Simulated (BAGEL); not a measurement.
# One shape, several levels: SF6 (sulfur hexafluoride)

Aim: a comparison of 3 runs (B3LYP/6-31G*, PBE0/6-31G*, RI-MP2/6-31G*) of SF6 (sulfur hexafluoride). 

Program for the calculation: BAGEL 1.2.2.

5 further runs of the same task are left out: 2 that didn't finish, 3 set aside as unsound or not needed. Runs told in other sessions of the task aren't counted.

**What is known from experiment.**

The fluorine K-edge absorption of SF₆ gas was measured by photoion yield, with the photon energy calibrated against the Kγ line of helium-like oxygen. The first resonance, a₁g, lies at 688.448 ± 0.06 eV [1]. Earlier measurements tabulated with it fall within about 0.6 eV on either side [1]. Further peaks follow at 692.082, 694.217 and 696.296 eV, each ± 0.06 eV [1], and a t₂g resonance at 699.446 eV [3]. The middle three are blends, so each maximum is better compared with a simulated band than with a single transition. The accompanying TDDFT spectrum was shifted to match the first resonance [3], and therefore does not test its absolute energy.

For F 1s ionisation, an earlier XPS value of 694.6 eV is quoted beside an edge energy about 2.4 eV higher from the calibrated work [1]. The XPS value is the closer to the usual figure of about 695 eV. If it holds, the 696.296 eV peak lies above the threshold.

Hard X-ray photoelectron spectra of the gas show states with two 1s holes and one electron promoted to an empty valence orbital. Relative to the neutral ground state, the fluorine peaks lie near 1478.5 and 1485.0 eV, and the sulphur peak near 5168.5 eV with a shoulder near 5171.0 eV, all ± 0.7 eV [4]. Relativity raises the sulphur energies appreciably, so a calculation must include it.

Potassium-ion energy loss in K + SF₆ collisions gives vertical electron affinities of −2.77 ± 0.14 and −6.33 ± 0.10 eV from fitted peaks [2]. The second is related to a dissociative attachment resonance near 5.4 eV that yields F⁻, a mismatch of 0.9 eV being considered acceptable [2].

A weak feature at lower energy loss gives 0.95 ± 0.11 eV, attributed to intact SF₆⁻ and found to agree with earlier adiabatic affinities [2]. Its reading as a vertical affinity is doubtful, because the S–F bonds lengthen markedly on attachment. An earlier adiabatic value of 0.32 ± 0.15 eV at 0 K, also quoted there [2], is far below the usual value of about 1.0 eV.

Sources

[1] "A new benchmark of soft X-ray transition energies of Ne, CO2, and SF6: paving a pathway towards ppm accuracy" (2022, doi:10.1140/epjd/s10053-022-00355-0)
[2] "SF6 Negative Ion Formation in Charge Transfer Experiments" (2024, doi:10.3390/molecules29174118)
[3] "A new benchmark of soft X-ray transition energies of Ne, CO$_2$, and SF$_6$: paving a pathway towards ppm accuracy" (2022, arXiv:2203.03725)
[4] "Cationic double K-hole pre-edge states of CS2 and SF6" (2017, doi:10.1038/s41598-017-13607-6)

This is context; the session makes no direct comparison.

### Step 1. The structure to begin with

SF6: 7 atoms, total charge 0, spin state singlet. SMILES: `FS(F)(F)(F)(F)F`. The coordinates come from a PBE0-D4/def2-TZVP relaxation.

Bond lengths: F1–S2 1.565 Å, S2–F3 1.565 Å, S2–F4 1.565 Å, S2–F5 1.565 Å, S2–F6 1.565 Å, S2–F7 1.565 Å. Some angles: F1–S2–F3 90.0°, F1–S2–F4 90.0°, F1–S2–F5 180.0°, F1–S2–F6 90.0°, F1–S2–F7 90.0°, F3–S2–F4 180.0°, F3–S2–F5 90.0°, F3–S2–F6 90.0°, F3–S2–F7 90.0°, F4–S2–F5 90.0°.

### Step 2. The energy at B3LYP/6-31G(d) (density fitting with cc-pvqz-jkfit, spherical functions) (run 1)

dft.json reads:

```json
{ "bagel" : [

{
  "title" : "molecule",
  "basis" : "6-31gs.json",
  "df_basis" : "cc-pvqz-jkfit",
  "angstrom" : true,
  "geometry" : [
    { "atom" : "F", "xyz" : [   -0.566040,   -1.308390,    0.646140 ] },
    { "atom" : "S", "xyz" : [    0.000000,    0.000000,    0.000000 ] },
    { "atom" : "F", "xyz" : [    1.164640,    0.012530,    1.045590 ] },
    { "atom" : "F", "xyz" : [   -1.164600,   -0.012550,   -1.045640 ] },
    { "atom" : "F", "xyz" : [    0.565990,    1.308430,   -0.646120 ] },
    { "atom" : "F", "xyz" : [   -0.879260,    0.858880,    0.969040 ] },
    { "atom" : "F", "xyz" : [    0.879260,   -0.858900,   -0.969010 ] }
  ]
},
{
  "title" : "ks",
  "xc_func" : "b3lyp"
},
{
  "title" : "print",
  "file" : "orbitals.molden",
  "orbitals" : true
}

]}
```

The basis set 6-31G* is read from a file made from the Basis Set Exchange's data (not shown).

Command:

```sh
$ BAGEL_NUM_THREADS=1 BAGEL dft.json > dft.out
```

Log:

```text
* using 1 threads per process

  ===============================================================
  ===============================================================

  *** Geometry ***

  { "atom" : "F", "xyz" : [     -1.069661,     -2.472499,      1.221028 ] },
  { "atom" : "S", "xyz" : [      0.000000,      0.000000,      0.000000 ] },
  { "atom" : "F", "xyz" : [      2.200851,      0.023678,      1.975879 ] },
  { "atom" : "F", "xyz" : [     -2.200775,     -0.023716,     -1.975973 ] },
  { "atom" : "F", "xyz" : [      1.069566,      2.472574,     -1.220990 ] },
  { "atom" : "F", "xyz" : [     -1.661561,      1.623048,      1.831220 ] },
  { "atom" : "F", "xyz" : [      1.661561,     -1.623086,     -1.831164 ] },

  Number of auxiliary basis functions:      784

  Since a DF basis is specified, we compute 2- and 3-index integrals:
    o Being stored without compression. Storage requirement is 0.065 GB

  Number of basis functions:      102
  Number of electrons      :       70

    * METHOD: MOLECULE                             0.77

  *** Kohn-Sham DFT ***

    * Removing 15405 points whose weight is below 1.00e-10
    * Grid points: 88937

  === Nuclear Repulsion ===
   565.5640937984

       - DIIS with orbital gradients will be used.

  === KS iteration (b3lyp / 6-31gs.json) ===
      0       -929.60506979          0.14561876           0.72
      1       -884.40787411          0.25747497           0.70
      2       -926.86342528          0.17380936           0.68
      3       -989.39069684          0.09919511           0.68
      4       -995.39019007          0.05383276           0.69
      5       -996.10157818          0.03868201           0.70
      6       -996.95360893          0.01319343           0.68
      7       -997.00975455          0.01028693           0.67
      8       -997.09412952          0.00038053           0.67
      9       -997.09424029          0.00007289           0.67
     10       -997.09424248          0.00004294           0.68
     11       -997.09424386          0.00000827           0.67
     12       -997.09424391          0.00000215           0.67
     13       -997.09424391          0.00000080           0.66
     14       -997.09424391          0.00000025           0.66
     15       -997.09424391          0.00000010           0.66
     16       -997.09424391          0.00000005           0.67
     17       -997.09424391          0.00000002           0.66
     18       -997.09424391          0.00000001           0.66
    * SCF iteration converged.

    * Permanent dipole moment:
           (   -0.000011,     0.000009,    -0.000000) a.u.

    * METHOD: KS                                  13.40

    * METHOD: PRINT                                0.03

  ===============================================================
```

It took 14 s on 1 thread of Arm Neoverse V1, shared host; peak memory 0.5 GiB.

### Step 3. The energy at PBE0/6-31G(d) (density fitting with cc-pvqz-jkfit, spherical functions) (run 2)

dft.json: that of step 2 with these lines changed.

```diff
@@ -19,3 +19,4 @@
   "title" : "ks",
-  "xc_func" : "b3lyp"
+  "xc_func" : "pbe0",
+  "charge" : 0
 },
```

The basis set 6-31G* is read from a file made from the Basis Set Exchange's data (not shown).

Command:

```sh
$ BAGEL_NUM_THREADS=1 BAGEL dft.json > dft.out
```

Log:

```text
* using 1 threads per process

  ===============================================================
  ===============================================================

  *** Geometry ***

  { "atom" : "F", "xyz" : [     -1.069661,     -2.472499,      1.221028 ] },
  { "atom" : "S", "xyz" : [      0.000000,      0.000000,      0.000000 ] },
  { "atom" : "F", "xyz" : [      2.200851,      0.023678,      1.975879 ] },
  { "atom" : "F", "xyz" : [     -2.200775,     -0.023716,     -1.975973 ] },
  { "atom" : "F", "xyz" : [      1.069566,      2.472574,     -1.220990 ] },
  { "atom" : "F", "xyz" : [     -1.661561,      1.623048,      1.831220 ] },
  { "atom" : "F", "xyz" : [      1.661561,     -1.623086,     -1.831164 ] },

  Number of auxiliary basis functions:      784

  Since a DF basis is specified, we compute 2- and 3-index integrals:
    o Being stored without compression. Storage requirement is 0.065 GB

  Number of basis functions:      102
  Number of electrons      :       70

    * METHOD: MOLECULE                             0.77

  *** Kohn-Sham DFT ***

    * Removing 15405 points whose weight is below 1.00e-10
    * Grid points: 88937

  === Nuclear Repulsion ===
   565.5640937984

       - DIIS with orbital gradients will be used.

  === KS iteration (pbe0 / 6-31gs.json) ===
      0       -928.95636768          0.14578474           0.73
      1       -886.68475792          0.25444377           0.69
      2       -927.85573313          0.17476726           0.69
      3       -989.15006043          0.09844482           0.68
      4       -994.81179729          0.05234460           0.68
      5       -995.56307672          0.03556526           0.68
      6       -996.36253220          0.00753662           0.67
      7       -996.35903635          0.00797344           0.67
      8       -996.40973038          0.00022453           0.67
      9       -996.40976832          0.00009585           0.68
     10       -996.40977432          0.00003447           0.69
     11       -996.40977507          0.00001274           0.68
     12       -996.40977518          0.00000198           0.69
     13       -996.40977518          0.00000082           0.69
     14       -996.40977518          0.00000032           0.69
     15       -996.40977518          0.00000009           0.68
     16       -996.40977518          0.00000003           0.68
     17       -996.40977518          0.00000001           0.68
     18       -996.40977518          0.00000001           0.67
    * SCF iteration converged.

    * Permanent dipole moment:
           (   -0.000011,     0.000009,    -0.000001) a.u.

    * METHOD: KS                                  13.57

    * METHOD: PRINT                                0.03

  ===============================================================
```

Run time: 15 s. Hardware: 1 thread of Arm Neoverse V1, shared host; peak memory 0.5 GiB.

### Step 4. A single-point energy at RI-MP2/6-31G(d) (density fitting with cc-pvqz-jkfit, spherical functions) (run 3)

input.json reads:

```json
{ "bagel": [

{
  "title": "molecule",
  "basis": "6-31gs.json",
  "df_basis": "cc-pvqz-jkfit",
  "angstrom": true,
  "geometry": [
    { "atom": "F", "xyz": [   -0.566040,   -1.308390,    0.646140 ] },
    { "atom": "S", "xyz": [    0.000000,    0.000000,    0.000000 ] },
    { "atom": "F", "xyz": [    1.164640,    0.012530,    1.045590 ] },
    { "atom": "F", "xyz": [   -1.164600,   -0.012550,   -1.045640 ] },
    { "atom": "F", "xyz": [    0.565990,    1.308430,   -0.646120 ] },
    { "atom": "F", "xyz": [   -0.879260,    0.858880,    0.969040 ] },
    { "atom": "F", "xyz": [    0.879260,   -0.858900,   -0.969010 ] }
  ]
},
{
  "title": "hf"
},
{
  "title": "mp2",
  "ncore": 11
}

]}
```

The basis set 6-31G* is read from a file made from the Basis Set Exchange's data (not shown).

Command:

```sh
$ BAGEL_NUM_THREADS=1 BAGEL input.json > input.out
```

Log:

```text
* using 1 threads per process

  ===============================================================
  ===============================================================

  *** Geometry ***

  { "atom" : "F", "xyz" : [     -1.069661,     -2.472499,      1.221028 ] },
  { "atom" : "S", "xyz" : [      0.000000,      0.000000,      0.000000 ] },
  { "atom" : "F", "xyz" : [      2.200851,      0.023678,      1.975879 ] },
  { "atom" : "F", "xyz" : [     -2.200775,     -0.023716,     -1.975973 ] },
  { "atom" : "F", "xyz" : [      1.069566,      2.472574,     -1.220990 ] },
  { "atom" : "F", "xyz" : [     -1.661561,      1.623048,      1.831220 ] },
  { "atom" : "F", "xyz" : [      1.661561,     -1.623086,     -1.831164 ] },

  Number of auxiliary basis functions:      784

  Since a DF basis is specified, we compute 2- and 3-index integrals:
    o Being stored without compression. Storage requirement is 0.065 GB

  Number of basis functions:      102
  Number of electrons      :       70

    * METHOD: MOLECULE                             0.76

  *** RHF ***

  === Nuclear Repulsion ===
   565.5640937984

      * DIIS with orbital gradients will be used.

  === RHF iteration (6-31gs.json) ===
      0       -993.44084386          0.02852274           0.32
      1       -993.75326694          0.01950330           0.30
      2       -993.97925572          0.00093623           0.31
      3       -993.98049820          0.00017659           0.29
      4       -993.98053550          0.00004684           0.31
      5       -993.98053925          0.00000854           0.29
      6       -993.98053935          0.00000144           0.31
      7       -993.98053935          0.00000041           0.29
      8       -993.98053935          0.00000007           0.31
      9       -993.98053935          0.00000001           0.29
    * SCF iteration converged.

    * Permanent dipole moment:
           (   -0.000012,     0.000009,    -0.000001) a.u.

    * METHOD: HF                                   3.42

  *** RHF ***

  === Nuclear Repulsion ===
   565.5640937984

      * DIIS with orbital gradients will be used.

  === RHF iteration (6-31gs.json) ===
      0       -993.98053935          0.00000000           0.28
    * SCF iteration converged.

    * Permanent dipole moment:
           (   -0.000012,     0.000009,    -0.000001) a.u.

  === DF-MP2 calculation ===

    * freezing 11 orbitals
    * 3-index integral transformation done
    * assembly done

      MP2 correlation energy:   -1.1932148563      0.24

      MP2 total energy:       -995.1737542095

    * METHOD: MP2                                  0.87

  ===============================================================
```

It took 5.4 s on 1 thread of Arm Neoverse V1, shared host; peak memory 0.23 GiB.

### Step 5. All runs side by side

| run | level | frozen core orbitals | energy (Eh) | dipole moment (D) | HOMO energy (eV) | LUMO energy (eV) | wall time |
| --- | --- | --- | --- | --- | --- | --- | --- |
| 1 | B3LYP/6-31G* (density fitting with cc-pvqz-jkfit, spherical functions) | – | -997.094244 | 0.00 | -11.56 | -1.21 | 14 s |
| 2 | PBE0/6-31G* (density fitting with cc-pvqz-jkfit, spherical functions) | – | -996.409775 | 0.00 | -12.00 | -0.85 | 15 s |
| 3 | RI-MP2/6-31G* (density fitting with cc-pvqz-jkfit, spherical functions) | 11 | -995.173754 | – | – | – | 5.4 s |

### Step 6. Results

```
                                           quantity          value
                                run 3: total energy  -995.17375 Eh
run 3: correlation energy (11 core orbitals frozen)    -1193.2 mEh
```

Totals of different functionals can't be ranked against each other. All runs together took 35 s, the longest 15 s.
